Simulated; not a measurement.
# MgTlSe: a trial structure relaxed

Where does this trial cell of MgTlSe go when cell and atoms are let free?

Method: DFT PBE, scalar-relativistic, plane waves, PAW.

1 further run of the same task is left out (it didn't finish).

### 1 The starting structure

It takes space group P4/mmm (No. 123, tetragonal). Conventional cell: a = 4.034 Å, b = 4.034 Å, c = 4.254 Å, α = 90.00°, β = 90.00°, γ = 90.00°. Mg (site symmetry 4/mmm) is surrounded by 4 Se at 2.85 Å. Tl (site symmetry 4/mmm) is surrounded by 2 Se at 2.13 Å. Se (site symmetry 4/mmm) is surrounded by 2 Tl at 2.13 Å and 4 Mg at 2.85 Å.

Coordinates:

```cif
data_structure
_symmetry_space_group_name_H-M 'P4/mmm'
_symmetry_Int_Tables_number 123
_cell_length_a 4.0336
_cell_length_b 4.0336
_cell_length_c 4.2542
_cell_angle_alpha 90.000
_cell_angle_beta 90.000
_cell_angle_gamma 90.000
_cell_volume 69.21
loop_
_atom_site_label
_atom_site_type_symbol
_atom_site_symmetry_multiplicity
_atom_site_Wyckoff_symbol
_atom_site_fract_x
_atom_site_fract_y
_atom_site_fract_z
_atom_site_occupancy
Mg1 Mg 1 a 0.00000 0.00000 0.00000 1
Tl1 Tl 1 d 0.50000 0.50000 0.50000 1
Se1 Se 1 c 0.50000 0.50000 0.00000 1
```

A structure generator made this guess: species swapped into a database cell of MgNiH (P4/mmm, No. 123), with Tl on the Ni sites and Se on the H sites. Its size is a rough estimate.

### 2 The guess as it stands, on a coarse mesh

input.yaml

```yaml
crystal:
  lattice:
    - [4.03358198, 0.0, 0.0]
    - [0.0, 4.03358198, 0.0]
    - [0.0, 0.0, 4.25420216]
  atoms:
    - { symbol: Mg, position: [0.0, 0.0, 0.0] }
    - { symbol: Tl, position: [0.5, 0.5, 0.5] }
    - { symbol: Se, position: [0.5, 0.5, 0.0] }
basis:
  ecutwfc: 420
kpoints:
  mp_grid: { grid: [4, 4, 4] }
hamiltonian:
  xc: pbe
scf:
  occupations: { method: gaussian, width: 0.1 }
  lower_state_search: "off"
output:
  forces: true
  stress: true
  eigenvalues: true
```

Command:

```bash
$ dft run input.yaml --threads 1 --pin off --max-ram 2048MiB --backend cpu --events-out ev --progress --plain --runs-dir out
```

Output (excerpt; [...] marks lines left out):

```text
Warning: RAYON_NUM_THREADS=1 ignored (pool sized by the plan → 1); use --threads N
[...]
Pseudopotentials: kind: paw
Pseudopotential: Mg, paw, valence charge 10, recommended cutoff 420 eV (normal), Mg.paw
Pseudopotential: Tl, paw, valence charge 13, recommended cutoff 420 eV (normal), Tl.paw
Pseudopotential: Se, paw, valence charge 16, recommended cutoff 420 eV (normal), Se.paw
Functional definition: PBE
[...]
Crystal: 3 atoms, lattice volume = 69.215 Å³
Basis set: ecut = 420 eV, 1367 PW (Γ), exchange–correlation on 54×54×60 points (8 copies of the dense FFT grid, shifted against one another)
Bands: 24, of which v1, the nominal top of the filled ones, is band 20 counted from 1 (19 counted from 0)
[...]
SCF iter   9: F=-18831.601407 eV  HF=-18831.601407 eV  |F-HF|=5.86e-10  |Δ(HF+E_count)|=   4.91e-8  Δρ=3.72e-6  dr2=1.51e-8  ethr=2.56e-10  ⟨swp⟩=7.1  Hψ=1900  notcnv=0
[...]
SCF converged after 9 iterations
Free energy (F): -18831.601407 eV
[...]
E sigma→0 (E₀):  -18831.594977 eV
Entropy (-TS):   -0.012859 eV (-4.286 meV/atom)
Fermi energy:    10.647208 eV
[...]
--- Forces (eV/Å), atoms counted from 1 ---
  atom   1  Mg    -0.00000000     0.00000000     0.00000000
  atom   2  Tl     0.00000000    -0.00000000    -0.00000000
  atom   3  Se    -0.00000000    -0.00000000    -0.00000000
[...]
--- Stress (GPa, compression-positive) ---
        2.692898       0.000000       0.000000
        0.000000       2.692898      -0.000000
        0.000000      -0.000000     106.036740
  P = ⅓ Tr σ = 37.1408 GPa (371.408 kbar)
--- Band table (eV; the first three rows and the last of 18) ---
[... band rows left out ...]
[...]
```

Run time: 2.1 s. Hardware: 1 thread of Arm Neoverse V2, shared host; peak memory 0.32 GiB.

Read-out: pressure 37.1 GPa, largest force 0.00 eV/Å, gap on this mesh none (metal). A cheap, loose relaxation comes first.

(Part 1 of 3 ends here.)
